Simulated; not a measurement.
**interstitial Li in V2H: molecular dynamics**

The plan is to see whether the interstitial stays in its void or moves on. The start is relaxed first. Runs: 150 steps of 0.5 fs under a Langevin thermostat at 1500 K; 200 steps of 0.75 fs under a Langevin thermostat at 2100 K. The host cell (C2/m) has 12 atoms; the extra atom is the last.

The COD entry's cell or inner coordinates are ideal or old and differ from later refinements, so a difference from it is no clean test against experiment.

Method: DFT PBE, plane waves, PAW, scalar-relativistic, no spin polarisation.

**1. Starting point**

The cell holds 13 atoms (H4LiV8): a = 4.460 Å, b = 6.000 Å, c = 4.460 Å, α = 90.00°, β = 84.50°, γ = 90.00°.

As a file:

```xyz
13
Lattice="-4.4600 0.0000 0.0000 0.0000 -6.0000 0.0000 -0.4275 0.0000 4.4395" Properties=species:S:1:pos:R:3 pbc="T T T"
V    -3.6656   -1.5000    3.3296
V    -1.2219   -1.5000    1.1099
H     0.0000   -1.5000    0.0000
V    -1.4356    0.0000    3.3296
V    -3.4519    0.0000    1.1099
H    -2.2300    0.0000    0.0000
V    -3.6656   -4.5000    3.3296
V    -1.2219   -4.5000    1.1099
H     0.0000   -4.5000    0.0000
V    -1.4356   -3.0000    3.3296
V    -3.4519   -3.0000    1.1099
H    -2.2300   -3.0000    0.0000
Li   -4.2770   -3.0299    2.6331
```

**2. Preparing the start**

File input.yaml:

```yaml
crystal:
  lattice:
    - [-4.46, 0.0, 0.0]
    - [0.0, -6.0, 0.0]
    - [-0.427472, 0.0, 4.439467]
  atoms:
    - { symbol: V, position: [0.75, 0.25, 0.75] }
    - { symbol: V, position: [0.25, 0.25, 0.25] }
    - { symbol: H, position: [0.0, 0.25, 0.0] }
    - { symbol: V, position: [0.25, 0.0, 0.75] }
    - { symbol: V, position: [0.75, 0.0, 0.25] }
    - { symbol: H, position: [0.5, 0.0, 0.0] }
    - { symbol: V, position: [0.75, 0.75, 0.75] }
    - { symbol: V, position: [0.25, 0.75, 0.25] }
    - { symbol: H, position: [0.0, 0.75, 0.0] }
    - { symbol: V, position: [0.25, 0.5, 0.75] }
    - { symbol: V, position: [0.75, 0.5, 0.25] }
    - { symbol: H, position: [0.5, 0.5, 0.0] }
    - { symbol: Li, position: [0.9021228, 0.5049759, 0.5931214] }
basis:
  ecutwfc: 420.0
kpoints:
  mp_grid: { grid: [3, 2, 3] }
hamiltonian:
  xc: pbe
scf:
  occupations: { method: fermi_dirac, width: 0.1 }
  lower_state_search: "off"
relax:
  f_tol: 0.08
  max_steps: 25
  adjacent_minimum: "off"
output:
  write_density: true
  write_potential: true
  elf: true
  volumetric_format: npy
```

On the command line:

```
dft run input.yaml --threads 1 --pin off --max-ram 3072MiB --backend cpu --events-out ev --progress --plain --runs-dir out
```

The log of the run, shortened:

```text
Warning: RAYON_NUM_THREADS=1 ignored (pool sized by the plan → 1); use --threads N
[...]
Pseudopotentials: kind: paw
Pseudopotential: V, paw, valence charge 13, recommended cutoff 420 eV (normal), V.paw
Pseudopotential: H, paw, valence charge 1, recommended cutoff 420 eV (normal), H.paw
Pseudopotential: Li, paw, valence charge 3, recommended cutoff 420 eV (normal), Li.paw
Functional definition: PBE
[...]
Crystal: 13 atoms, lattice volume = 118.800 Å³
Basis set: ecut = 420 eV, 2313 PW (Γ), exchange–correlation on 60×90×60 points (8 copies of the dense FFT grid, shifted against one another)
Bands: 69, of which v1, the nominal top of the filled ones, is band 56 counted from 1 (55 counted from 0)
Symmetry: 1 space group operations
[...]
relax step   7: F+E_penalty+E_count = -23564.91306701 eV  Δ(F+E_penalty+E_count) = -1.247e-1 eV  max|allowed force component| = 2.972e-1 eV/Å  Δτ_max = 0.2000 Å  (6 SCF iters, dr2 threshold 1.00e-4 eV, accepted)
[...]
relax step   9: F+E_penalty+E_count = -23564.99765337 eV  Δ(F+E_penalty+E_count) = -4.541e-2 eV  max|allowed force component| = 2.426e-1 eV/Å  Δτ_max = 0.0556 Å  (6 SCF iters, dr2 threshold 8.90e-5 eV, accepted)
[...]
relax step  10: F+E_penalty+E_count = -23565.07561263 eV  Δ(F+E_penalty+E_count) = -7.796e-2 eV  max|allowed force component| = 2.989e-1 eV/Å  Δτ_max = 0.1826 Å  (6 SCF iters, dr2 threshold 1.09e-5 eV, accepted)
[...]
relax step  11: F+E_penalty+E_count = -23565.17596135 eV  Δ(F+E_penalty+E_count) = -1.003e-1 eV  max|allowed force component| = 4.848e-1 eV/Å  Δτ_max = 0.1942 Å  (6 SCF iters, dr2 threshold 1.66e-5 eV, accepted)
[...]
```

**3. The output, continued: start relaxed**

The log, continued:

```text
relax step  12: F+E_penalty+E_count = -23565.28419754 eV  Δ(F+E_penalty+E_count) = -1.082e-1 eV  max|allowed force component| = 5.132e-1 eV/Å  Δτ_max = 0.1953 Å  (6 SCF iters, dr2 threshold 1.00e-4 eV, accepted)
preconditioner: auto → Kerker (q_TF=auto, 2.698 Å⁻¹)  [metal: Δε(μ)=0.069 eV  Ē_g=4.022 eV  σ=0.100 eV  W_gap=0.17  n_scr=36 (ndim 8)  ℏωp=22.9 eV  f_vac=0.000  D(μ)=10.08/eV (n_scr^D=124)]
relax step  13: F+E_penalty+E_count = -23565.40005195 eV  Δ(F+E_penalty+E_count) = -1.159e-1 eV  max|allowed force component| = 3.450e-1 eV/Å  Δτ_max = 0.2000 Å  (6 SCF iters, dr2 threshold 1.00e-4 eV, accepted)
preconditioner: auto → Kerker (q_TF=auto, 2.698 Å⁻¹)  [metal: Δε(μ)=0.014 eV  Ē_g=4.028 eV  σ=0.100 eV  W_gap=0.04  n_scr=36 (ndim 8)  ℏωp=22.9 eV  f_vac=0.000  D(μ)=10.42/eV (n_scr^D=128)]
relax step  14: F+E_penalty+E_count = -23565.42514445 eV  Δ(F+E_penalty+E_count) = -2.509e-2 eV  max|allowed force component| = 1.756e-1 eV/Å  Δτ_max = 0.0636 Å  (6 SCF iters, dr2 threshold 5.38e-5 eV, accepted)
preconditioner: auto → Kerker (q_TF=auto, 2.698 Å⁻¹)  [metal: Δε(μ)=0.066 eV  Ē_g=4.023 eV  σ=0.100 eV  W_gap=0.16  n_scr=36 (ndim 8)  ℏωp=22.9 eV  f_vac=0.000  D(μ)=10.28/eV (n_scr^D=128)]
relax step  15: F+E_penalty+E_count = -23565.43000391 eV  Δ(F+E_penalty+E_count) = -4.859e-3 eV  max|allowed force component| = 1.504e-1 eV/Å  Δτ_max = 0.0762 Å  (6 SCF iters, dr2 threshold 7.99e-6 eV, accepted)
preconditioner: auto → Kerker (q_TF=auto, 2.698 Å⁻¹)  [metal: Δε(μ)=0.058 eV  Ē_g=4.021 eV  σ=0.100 eV  W_gap=0.14  n_scr=36 (ndim 8)  ℏωp=22.9 eV  f_vac=0.000  D(μ)=10.28/eV (n_scr^D=128)]
relax step  16: F+E_penalty+E_count = -23565.43396150 eV  Δ(F+E_penalty+E_count) = -3.958e-3 eV  max|allowed force component| = 8.872e-2 eV/Å  Δτ_max = 0.0376 Å  (7 SCF iters, accepted)
preconditioner: auto → Kerker (q_TF=auto, 2.698 Å⁻¹)  [metal: Δε(μ)=0.045 eV  Ē_g=4.021 eV  σ=0.100 eV  W_gap=0.11  n_scr=36 (ndim 8)  ℏωp=22.9 eV  f_vac=0.000  D(μ)=10.36/eV (n_scr^D=128)]
relax step  17: F+E_penalty+E_count = -23565.43535972 eV  Δ(F+E_penalty+E_count) = -1.398e-3 eV  max|allowed force component| = 3.715e-2 eV/Å  Δτ_max = 0.0125 Å  (6 SCF iters, accepted)
NSCF: frozen V_eff on 10 k-points
[...]
the band table was solved once a step of the walk had ended and its energy, with any forces and stress, was formed, with the checks that follow a solve (2608 applications of the Hamiltonian). They found nothing against the state; the energy, forces and stress were not computed again (output.eigenvalues in the input reference)
SCF converged after 6 iterations
Free energy (F): -23565.435360 eV
Harris-Foulkes:  -23565.435360 eV  (|F-HF|=2.73e-8)
Internal energy: -23565.101039 eV  (E = F + TS)
E sigma→0 (E₀):  -23565.268200 eV
Entropy (-TS):   -0.334320 eV (-25.717 meV/atom)
Fermi energy:    16.179512 eV
--- Per-component energies (eV) ---
  E_band       = -1244.694213
  E_kinetic    = 2798.899860
  E_local      = -7817.099698  (includes V_loc(G=0)·N_el)
  E_nonlocal   = -383.480855
  E_hartree    = 3582.377655
  E_xc         = -1099.869360
  E_vxc        = -1396.565775  (∫ρ·V_xc dr)
  E_paw        = -8933.759449  (= ΣΔE_a)
  E_vpaw       = -1611.210596  (= ΣTr[D̂ρ^β])
  E_aug_tail   = -0.003048  (compensation charges beyond the density's cutoff)
  E_ewald      = -11712.166144
  E_smearing   = -0.334320  (= −TS)
  E_closure    = -0.000000  (closes the sum)
  Σ components = -23565.435360   (vs F -23565.435360, Δ=0.00e0)
--- Forces (eV/Å), atoms counted from 1 ---
  atom   1  V      0.00444039     0.00666303    -0.00983091
  atom   2  V     -0.00329659    -0.00527395     0.02149185
  atom   3  H      0.00200792    -0.00135844     0.00415989
  atom   4  V      0.01484143     0.00240277    -0.00124660
  atom   5  V     -0.00531105    -0.00267535    -0.01375045
  atom   6  H     -0.00051774    -0.00205426    -0.00373701
  atom   7  V     -0.00074029     0.00459201     0.02799331
  atom   8  V     -0.00297924     0.00184328    -0.03715338
  atom   9  H      0.00196531     0.00862446     0.00614109
  atom  10  V     -0.01010778    -0.00499289     0.00509306
  atom  11  V     -0.00727676     0.00158197    -0.02012729
  atom  12  H     -0.00251653    -0.01190241    -0.00954099
  atom  13  Li     0.00951603     0.00256081     0.03051021
  max |Σ_I F_I| component: 2.51e-5 eV/Å
--- Band table (eV; the first three rows and the last of 10) ---
  k-point 0: bands = ["-47.8372", "-47.7310", "-47.7135", "-47.6786", "-47.6367", "-47.5111", "-47.3685", "-47.2474", "-29.1583", "-22.3902", "-22.0384", "-21.9411", "-21.8851", "-21.7628", "-21.7479", "-21.7181", "-21.6971", "-21.6825", "-21.6338", "-21.6207", "-21.5842", "-21.5616", "-21.4870", "-21.3757", "-21.3603", "-21.2997", "-21.2975", "-21.2307", "-21.1327", "-21.0500", "-21.0011", "-20.9238", "-20.4408", "6.8498", "9.1291", "9.2818", "9.5579", "12.4658", "12.8409", "13.2591", "13.5667", "13.8291", "14.1033", "14.1835", "14.3921", "14.6067", "14.7585", "14.8515", "15.0125", "15.1657", "15.2704", "15.4712", "15.5824", "15.8022", "15.9318", "16.2431", "16.3646", "16.6785", "16.9291", "17.1341", "17.2748", "17.5273", "17.5763", "17.6907", "17.9674", "18.2268", "18.2992", "18.4707", "18.5292"]
  k-point 1: bands = ["-47.8091", "-47.7269", "-47.7124", "-47.6936", "-47.6468", "-47.5146", "-47.3698", "-47.2520", "-29.1587", "-22.3805", "-21.9750", "-21.9382", "-21.8920", "-21.8442", "-21.8139", "-21.7839", "-21.6918", "-21.6448", "-21.6250", "-21.5927", "-21.5759", "-21.4705", "-21.4306", "-21.3887", "-21.3471", "-21.2996", "-21.2881", "-21.2628", "-21.1679", "-21.1102", "-20.9772", "-20.9223", "-20.4421", "7.3575", "9.1962", "9.3929", "9.6727", "11.8506", "13.0786", "13.4676", "13.5929", "13.7861", "13.9066", "14.1721", "14.1989", "14.4642", "14.6441", "14.7672", "14.9285", "15.0944", "15.2802", "15.4050", "15.6666", "15.7218", "15.9440", "16.1177", "16.3109", "16.5576", "16.9567", "17.0606", "17.1701", "17.4048", "17.6252", "17.8057", "17.9364", "18.0858", "18.3354", "18.4611", "18.5222"]
  k-point 2: bands = ["-47.8028", "-47.7862", "-47.6901", "-47.6718", "-47.6342", "-47.5459", "-47.3323", "-47.2611", "-29.1583", "-22.4082", "-21.9880", "-21.9178", "-21.8595", "-21.8446", "-21.8004", "-21.7186", "-21.7053", "-21.6665", "-21.6091", "-21.5850", "-21.5369", "-21.4877", "-21.4579", "-21.4163", "-21.3865", "-21.3391", "-21.3354", "-21.2778", "-21.0971", "-21.0857", "-20.9789", "-20.9325", "-20.4314", "7.5910", "7.8829", "9.4903", "9.8291", "12.7149", "13.1494", "13.3693", "13.3848", "13.6250", "13.8369", "14.1067", "14.2210", "14.3818", "14.6739", "14.7852", "14.9890", "15.1067", "15.3365", "15.4670", "15.7414", "15.8963", "16.1438", "16.2416", "16.6529", "16.7041", "16.9439", "17.1210", "17.3135", "17.3804", "17.4818", "17.7508", "17.8690", "17.9460", "18.1210", "18.3605", "18.4453"]
  k-point 9: bands = ["-47.7570", "-47.7484", "-47.7140", "-47.6772", "-47.6639", "-47.5413", "-47.3827", "-47.2417", "-29.1602", "-22.3697", "-21.9656", "-21.9189", "-21.8725", "-21.8503", "-21.8113", "-21.7704", "-21.7083", "-21.6666", "-21.6266", "-21.5805", "-21.5490", "-21.4855", "-21.4317", "-21.4117", "-21.3618", "-21.3456", "-21.3048", "-21.2617", "-21.1544", "-21.0931", "-20.9537", "-20.9116", "-20.4596", "8.4200", "8.6699", "9.3085", "9.5431", "12.6650", "13.0000", "13.1909", "13.4582", "13.5721", "13.8914", "14.0979", "14.2867", "14.4851", "14.5665", "14.8305", "14.8861", "15.0408", "15.1268", "15.2894", "15.3771", "15.6320", "15.7036", "15.9162", "16.1503", "16.6382", "17.0550", "17.3309", "17.4146", "17.5088", "17.6492", "17.7094", "17.8582", "17.8691", "17.9700", "18.1865", "18.3226"]
--- Relaxed structure (17 steps of the walk, 17 accepted, 0 SCFs on fresh bases) ---
  F+E_penalty+E_count = -23565.43535972 eV   max|allowed force component| = 3.715e-2 eV/Å
  atoms:
    - { symbol: V, position: [0.8096341507033131, 0.21461574839621902, 0.7211995450438864] }
    - { symbol: V, position: [0.2798611074080142, 0.24289838029151023, 0.2024350947995547] }
    - { symbol: H, position: [-0.08438356737797878, 0.2422282787979221, 0.0929558468350089] }
    - { symbol: V, position: [0.22832035122967648, 0.004047757880573678, 0.6885671576098348] }
    - { symbol: V, position: [0.7616148363270572, -0.01390596263139838, 0.24013190937002726] }
    - { symbol: H, position: [0.44240077092819136, -0.018000404530011466, 0.01863679298419241] }
    - { symbol: V, position: [0.6379737765745866, 0.798294250827721, 0.708748387728953] }
    - { symbol: V, position: [0.25758435398684937, 0.7516612936925877, 0.2295455288194067] }
    - { symbol: H, position: [-0.07405200394159557, 0.7584183705123447, 0.013840319701200214] }
    - { symbol: V, position: [0.4330197155133642, 0.4248201237802108, 0.6822283963423952] }
    - { symbol: V, position: [0.7670867714677524, 0.4980856808008449, 0.2203622589377892] }
    - { symbol: H, position: [0.4164575157502703, 0.5090585414719259, 0.06569544877058027] }
    - { symbol: Li, position: [1.0266050214304983, 0.5927538407095504, 0.7087747130571701] }
```

Wall time 2.2 min (1 thread of Intel Xeon Platinum 8259CL at 2.50GHz (Skylake/Cascade Lake), shared host); peak memory 0.46 GiB.

Relaxation path:

| step | energy from step 1 (eV/cell) | largest force component (eV/Å) |
| --- | --- | --- |
| 1 | 0.0000 | 4.8674 |
| 2 | -1.9260 | 3.0609 |
| 3 | -3.2197 | 0.7589 |
| 4 | -3.6065 | 0.9568 |
| 5 | -3.8560 | 0.5492 |
| 6 | -4.0167 | 0.5606 |
| 7 | -4.1414 | 0.2972 |
| 8 | -4.1806 | 0.5628 |
| 9 | -4.2260 | 0.2426 |
| 10 | -4.3040 | 0.2989 |
| 11 | -4.4043 | 0.4848 |
| 12 | -4.5126 | 0.5132 |
| 13 | -4.6284 | 0.3450 |
| 14 | -4.6535 | 0.1756 |
| 15 | -4.6584 | 0.1504 |
| 16 | -4.6623 | 0.0887 |
| 17 | -4.6637 | 0.0372 |

Step 1 is the start.


(Continued in part 2 of 3.)
